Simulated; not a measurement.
# H on AlNi (110), part 2 of 4

Aim: for AlNi, cut and relax a (110) slab, then compare the adsorption sites of H.

DFT LDA, scalar-relativistic, plane waves, PAW.

### Step 4. H put at a top (Al) site

File input.yaml:

```yaml
crystal:
  lattice:
    - [5.6652330149, 0.0, 0.0]
    - [0.0, 4.0059246819, 0.0]
    - [0.0, 0.0, 25.0088870228]
  atoms:
    - { symbol: Al, position: [0.0, 0.5, 0.3398791794] }
    - { symbol: Al, position: [0.5, 0.5, 0.3398791794] }
    - { symbol: Ni, position: [0.25, 0.0, 0.3398791794] }
    - { symbol: Ni, position: [0.75, 0.0, 0.3398791794] }
    - { symbol: Al, position: [0.0, 0.0, 0.4199692026] }
    - { symbol: Al, position: [0.5, 0.0, 0.4199692026] }
    - { symbol: Ni, position: [0.25, 0.5, 0.4199692026] }
    - { symbol: Ni, position: [0.75, 0.5, 0.4199692026] }
    - { symbol: Al, position: [0.0, 0.5, 0.4998039865] }
    - { symbol: Al, position: [0.5, 0.5, 0.4998039865] }
    - { symbol: Ni, position: [0.25, 0.0, 0.498876466] }
    - { symbol: Ni, position: [0.75, 0.0, 0.498876466] }
    - { symbol: Al, position: [0.0, 0.0, 0.5828924748] }
    - { symbol: Al, position: [0.5, 0.0, 0.5828924748] }
    - { symbol: Ni, position: [0.25, 0.5, 0.5749467922] }
    - { symbol: Ni, position: [0.75, 0.5, 0.5749467922] }
    - { symbol: H, position: [0.0, 0.0, 0.6436708692] }
basis:
  ecutwfc: 420
kpoints:
  mp_grid: { grid: [5, 7, 1] }
hamiltonian:
  xc: lda
scf:
  occupations: { method: gaussian, width: 0.1 }
output:
  forces: true
  eigenvalues: true
relax:
  adjacent_minimum: "off"
  f_tol: 0.03
  max_steps: 70
  constraints: [{ sites: [0, 1, 2, 3, 4, 5, 6, 7] }]
efield:
  axis: 3
  dipole_correction: true
```

Launch:

```
$ dft run input.yaml --threads 2 --pin off --max-ram 5120MiB --backend cpu --events-out ev --progress --plain --runs-dir out
```

What it wrote:

```text
Warning: RAYON_NUM_THREADS=2 ignored (pool sized by the plan → 2); use --threads N
Engine: dft, aarch64-unknown-linux-gnu
Pseudopotentials: kind: paw
Pseudopotential: Al, paw, valence charge 3, recommended cutoff 420 eV (normal), Al.paw
Pseudopotential: Ni, paw, valence charge 18, recommended cutoff 420 eV (normal), Ni.paw
Pseudopotential: H, paw, valence charge 1, recommended cutoff 420 eV (normal), H.paw
Functional definition: SPW92
  exchange = slater_x
  correlation = pw_c
Crystal: 17 atoms, lattice volume = 567.564 Å³
Basis set: ecut = 420 eV, 11145 PW (Γ)
Bands: 102, of which v1, the nominal top of the filled ones, is band 85 counted from 1 (84 counted from 0)
Symmetry: 4 space group operations
Space group: Pmm2 (ITA 25), of the structure as read, at distance tolerance 8.3e-5 Å
k-points: 12 of 35
Non-local potential: Al, projectors of the file, l = 0: 2, l = 1: 2, l = 2: 1
Non-local potential: Ni, projectors of the file, l = 0: 3, l = 1: 2, l = 2: 3, l = 3: 1
Non-local potential: H, projectors of the file, l = 0: 2, l = 1: 1
PAW form: soft (Blöchl's): semilocal exchange-correlation on the pseudo side does not see the compensation charge
PAW frozen core: Al, regenerated for the run's functional, and the local potential with it (the file was generated under x = pbe(κ = 0.804, μ = 0.2195149727645171), c = pbe(β = 0.06672455060314922))
PAW frozen core: Ni, regenerated for the run's functional, and the local potential with it (the file was generated under x = pbe(κ = 0.804, μ = 0.2195149727645171), c = pbe(β = 0.06672455060314922))
PAW one-centre angular grid: Al, 110 points (default); XC on 64 Gauss nodes
PAW one-centre angular grid: Ni, 590 points (default); XC on 64 Gauss nodes
PAW one-centre angular grid: H, 110 points (default); XC on 64 Gauss nodes
Initial density: superposition of atomic densities (neutral atoms: chi_scale 0, normalization atom), corrected by the library's trained network
Initial wavefunctions: pseudopotential atomic-orbital guess
Functional: x = slater, c = lda
SCF iter   1: F=—  HF=-50310.796449 eV  |F-HF|=—  |Δ(HF+E_count)|=         —  Δρ=9.90e-3  dr2=7.32e-1  ethr=1.77e-3  p=-0.070 e·Å  D=-2.24e-2 V/Å  ΔV_dip=0.56 eV  dr2_dipole=2.15e-1  V_vac-E_F(+/−)=5.66/5.10 eV  ⟨swp⟩=10.9  Hψ=6328  notcnv=0  defer=19
efield: sawtooth ramp at fractional position 0.9418 (placed from the atoms, in the widest stretch of the axis that holds none; the zero of the levels goes with the place), width 0.1000; the density the first Hamiltonian is built on has a dipole p = -0.070 e·Å; the dipole correction subtracts the counter field D = -2.24e-2 V/Å, which shifts the + side's vacuum level by +0.56 eV against the − side's; the planar-averaged density in the ramp window peaks in size at 3.9e-5 e/Å³
preconditioner: auto → LDOS  [metal: Δε(μ)=0.028 eV  Ē_g=6.113 eV  σ=0.100 eV  W_gap=0.15  n_scr=110 (ndim 8)  ℏωp=16.0 eV  f_vac=0.601  D(μ)=7.92/eV (n_scr^D=36)  β→1.0]
SCF iter   2: F=—  HF=-50310.889293 eV  |F-HF|=—  |Δ(HF+E_count)|=   9.28e-2  Δρ=1.57e-2  dr2=1.16e0  ethr=4.33e-4  p=0.030 e·Å  D=9.58e-3 V/Å  ΔV_dip=-0.24 eV  dr2_dipole=1.85e-1  V_vac-E_F(+/−)=5.05/5.29 eV  ⟨swp⟩=2.6  Hψ=2246  notcnv=0  defer=125
SCF iter   3: F=—  HF=-50310.725393 eV  |F-HF|=—  |Δ(HF+E_count)|=   1.64e-1  Δρ=1.62e-3  dr2=3.77e-2  ethr=4.33e-4  p=-0.008 e·Å  D=-2.57e-3 V/Å  ΔV_dip=0.06 eV  dr2_dipole=1.16e-2  V_vac-E_F(+/−)=5.24/5.17 eV  ⟨swp⟩=2.0  Hψ=1724  notcnv=0  defer=125
SCF iter   4: F=—  HF=-50310.718737 eV  |F-HF|=—  |Δ(HF+E_count)|=   6.66e-3  Δρ=4.48e-4  dr2=2.70e-3  ethr=2.23e-5  p=-0.024 e·Å  D=-7.59e-3 V/Å  ΔV_dip=0.19 eV  dr2_dipole=5.51e-4  V_vac-E_F(+/−)=5.33/5.14 eV  ⟨swp⟩=2.3  Hψ=1872  notcnv=0  defer=122
SCF iter   5: F=—  HF=-50310.719526 eV  |F-HF|=—  |Δ(HF+E_count)|=   7.89e-4  Δρ=4.78e-4  dr2=1.03e-3  ethr=1.60e-6  p=-0.022 e·Å  D=-7.07e-3 V/Å  ΔV_dip=0.18 eV  dr2_dipole=5.94e-5  V_vac-E_F(+/−)=5.32/5.14 eV  ⟨swp⟩=2.1  Hψ=2134  notcnv=0  defer=122
SCF iter   6: F=—  HF=-50310.719534 eV  |F-HF|=—  |Δ(HF+E_count)|=   8.23e-6  Δρ=1.77e-4  dr2=1.20e-4  ethr=6.11e-7  p=-0.022 e·Å  D=-7.00e-3 V/Å  ΔV_dip=0.18 eV  dr2_dipole=8.93e-7  V_vac-E_F(+/−)=5.32/5.14 eV  ⟨swp⟩=2.1  Hψ=1609  notcnv=0  defer=122
SCF iter   7: F=-50310.719583 eV  HF=-50310.719565 eV  |F-HF|=1.76e-5  |Δ(HF+E_count)|=   3.11e-5  Δρ=5.95e-5  dr2=1.69e-5  ethr=1.33e-8  p=-0.022 e·Å  D=-6.87e-3 V/Å  ΔV_dip=0.17 eV  dr2_dipole=4.86e-10  V_vac-E_F(+/−)=5.32/5.14 eV  ⟨swp⟩=17.9  Hψ=7690  notcnv=0
SCF 1 converged in 7 iterations: F = -50310.719583 eV  dr2 = 1.69e-5
relax step   1: F+E_penalty+E_count = -50310.71958283 eV  Δ(F+E_penalty+E_count) = +0.000e0 eV  max|allowed force component| = 1.486e0 eV/Å  Δτ_max = 0.0000 Å  (7 SCF iters, dr2 threshold 2.25e-5 eV, accepted)
[... 11 lines left out ...]
relax step   2: F+E_penalty+E_count = -50310.81530153 eV  Δ(F+E_penalty+E_count) = -9.572e-2 eV  max|allowed force component| = 4.686e-1 eV/Å  Δτ_max = 0.0827 Å  (5 SCF iters, dr2 threshold 1.00e-4 eV, accepted)
[... 9 lines left out ...]
relax step   3: F+E_penalty+E_count = -50310.84679930 eV  Δ(F+E_penalty+E_count) = -3.150e-2 eV  max|allowed force component| = 9.753e-2 eV/Å  Δτ_max = 0.0542 Å  (6 SCF iters, dr2 threshold 1.37e-5 eV, accepted)
[... 12 lines left out ...]
relax step   4: F+E_penalty+E_count = -50310.84644848 eV  Δ(F+E_penalty+E_count) = +3.508e-4 eV  max|allowed force component| = 1.694e-1 eV/Å  Δτ_max = 0.0521 Å  (9 SCF iters, rejected (line search))
[... 10 lines left out ...]
relax step   5: F+E_penalty+E_count = -50310.85045070 eV  Δ(F+E_penalty+E_count) = -3.651e-3 eV  max|allowed force component| = 1.024e-2 eV/Å  Δτ_max = 0.0242 Å  (7 SCF iters, accepted)
SCF converged after 7 iterations
Free energy (F): -50310.850451 eV
Harris-Foulkes:  -50310.850450 eV  (|F-HF|=7.53e-7)
Internal energy: -50310.807324 eV  (E = F + TS)
E sigma→0 (E₀):  -50310.828888 eV
Entropy (-TS):   -0.043126 eV (-2.537 meV/atom)
Fermi energy:    1.135756 eV
Dipole field:    D = -0.009980 V/Å  (p = -0.031303 e·Å, saw-weighted, corrected)
Work function:   Φ+ = 5.3896 eV   Φ− = 5.1401 eV
Levels:          The Fermi level and band energies are counted from a zero that moves with the ramp; work functions are not
--- Per-component energies (eV) ---
  E_band       = -4798.425545
  E_kinetic    = 2506.472509
  E_local      = -261083.846528  (includes V_loc(G=0)·N_el)
  E_nonlocal   = 5217.713665
  E_hartree    = 126991.991706
  E_xc         = -1008.919429
  E_vxc        = -1133.023005  (∫ρ·V_xc dr)
  E_paw        = -16079.665178  (= ΣΔE_a)
  E_vpaw       = -4288.415519  (= ΣTr[D̂ρ^β])
  E_aug_tail   = 0.002426  (compensation charges beyond the density's cutoff)
  E_efield     = 0.000156  (sawtooth field / dipole correction)
  E_vefield    = -1.359629  (∫n·V_field dr)
  E_ewald      = 93141.524653
  E_core_change = 3.918696  (= ΣΔE_core)
  E_smearing   = -0.043126  (= −TS)
  E_closure    = -0.000000  (closes the sum)
  Σ components = -50310.850451   (vs F -50310.850451, Δ=0.00e0)
--- Forces (eV/Å), atoms counted from 1 ---
  atom   1  Al     0.00000000     0.00000000    -0.67173668
  atom   2  Al     0.00000000     0.00000000    -0.57675299
  atom   3  Ni    -0.02445982     0.00000000     0.86133062
  atom   4  Ni     0.02445982     0.00000000     0.86133062
  atom   5  Al     0.00000000     0.00000000    -0.48723435
  atom   6  Al     0.00000000     0.00000000    -0.53080235
  atom   7  Ni    -0.10273496     0.00000000     0.27545041
  atom   8  Ni     0.10273496     0.00000000     0.27545041
  atom   9  Al     0.00000000     0.00000000     0.00521805
  atom  10  Al     0.00000000     0.00000000    -0.00945265
  atom  11  Ni    -0.00558971     0.00000000    -0.00879089
  atom  12  Ni     0.00558971     0.00000000    -0.00879089
  atom  13  Al     0.00000000     0.00000000    -0.01024418
  atom  14  Al     0.00000000     0.00000000     0.00726123
  atom  15  Ni    -0.00985283     0.00000000     0.00491434
  atom  16  Ni     0.00985283     0.00000000     0.00491434
  atom  17  H      0.00000000     0.00000000     0.00818716
  max |Σ_I F_I| component: 2.52e-4 eV/Å
--- Band table (eV; the first three rows and the last of 12) ---
  k-point 0: bands = ["-101.5312", "-101.5293", "-101.4867", "-101.4848", "-101.0574", "-101.0548", "-101.0247", "-101.0229", "-62.4085", "-62.3959", "-62.3884", "-62.3697", "-62.3529", "-62.3506", "-62.3501", "-62.3427", "-62.3423", "-62.3192", "-62.3143", "-62.3120", "-61.9987", "-61.9965", "-61.9744", "-61.9713", "-61.9348", "-61.9002", "-61.8598", "-61.8319", "-61.8213", "-61.8173", "-61.7514", "-61.7490", "-9.8378", "-8.3190", "-6.3521", "-5.6053", "-5.4544", "-4.6746", "-4.5980", "-4.0576", "-3.7201", "-3.0112", "-2.9806", "-2.8682", "-2.7900", "-2.4675", "-2.3522", "-2.3294", "-2.3000", "-2.0649", "-2.0578", "-1.8836", "-1.7354", "-1.7282", "-1.5544", "-1.2546", "-1.2268", "-1.2109", "-1.0788", "-1.0638", "-1.0586", "-1.0328", "-0.9346", "-0.8233", "-0.7905", "-0.7624", "-0.6857", "-0.4927", "-0.4624", "-0.4008", "-0.3508", "-0.3060", "-0.2445", "-0.1967", "-0.1897", "-0.1328", "-0.0730", "0.0529", "0.0756", "0.0874", "0.2920", "0.4927", "0.8338", "1.1407", "1.4020", "1.4755", "2.6977", "2.7872", "3.3416", "3.4310", "3.8916", "4.1332", "4.2302", "4.8632", "5.1602", "5.2841", "5.4964", "5.5997", "5.7398", "6.1056", "6.4296", "6.4694"]
[... 3 lines left out ...]
--- Relaxed structure (5 steps of the walk, 4 accepted, 0 SCFs on fresh bases) ---
  F+E_penalty+E_count = -50310.85045070 eV   max|allowed force component| = 1.024e-2 eV/Å
  atoms:
    - { symbol: Al, position: [0.0, 0.49999999999999994, 0.3398791794] }
    - { symbol: Al, position: [0.5, 0.49999999999999994, 0.3398791794] }
    - { symbol: Ni, position: [0.25, 0.0, 0.3398791794] }
    - { symbol: Ni, position: [0.75, 0.0, 0.3398791794] }
    - { symbol: Al, position: [0.0, 0.0, 0.4199692025999999] }
    - { symbol: Al, position: [0.5, 0.0, 0.4199692025999999] }
    - { symbol: Ni, position: [0.25, 0.49999999999999994, 0.4199692025999999] }
    - { symbol: Ni, position: [0.75, 0.49999999999999994, 0.4199692025999999] }
    - { symbol: Al, position: [0.0, 0.49999999999999994, 0.500485083442278] }
    - { symbol: Al, position: [0.5, 0.49999999999999994, 0.4977677418375121] }
    - { symbol: Ni, position: [0.24787741245651956, 0.0, 0.4994540123717291] }
    - { symbol: Ni, position: [0.7521225875434804, 0.0, 0.4994540123717291] }
    - { symbol: Al, position: [0.0, 0.0, 0.5837986367756713] }
    - { symbol: Al, position: [0.5, 0.0, 0.5820815137328077] }
    - { symbol: Ni, position: [0.26434986289818835, 0.49999999999999994, 0.5729465616390097] }
    - { symbol: Ni, position: [0.7356501371018116, 0.49999999999999994, 0.5729465616390097] }
    - { symbol: H, position: [0.0, 0.0, 0.6488181690559578] }
```

Wall time 4.3 min (2 threads of Arm Neoverse V1, shared host); peak memory 1.2 GiB.

Step by step:

```csv
step,energy from step 1 (eV/cell),largest force component (eV/Å)
1,0.0000,1.4861
2,-0.0957,0.4686
3,-0.1272,0.0975
4,-0.1269,0.1694
5,-0.1309,0.0102
```

Step 1 is the start. Step 4 was tried and not accepted.

From the log: work function 5.39 eV (top face), 5.14 eV (bottom face); dipole along +c -0.031 e·Å per cell.

(Continued in part 3 of 4.)
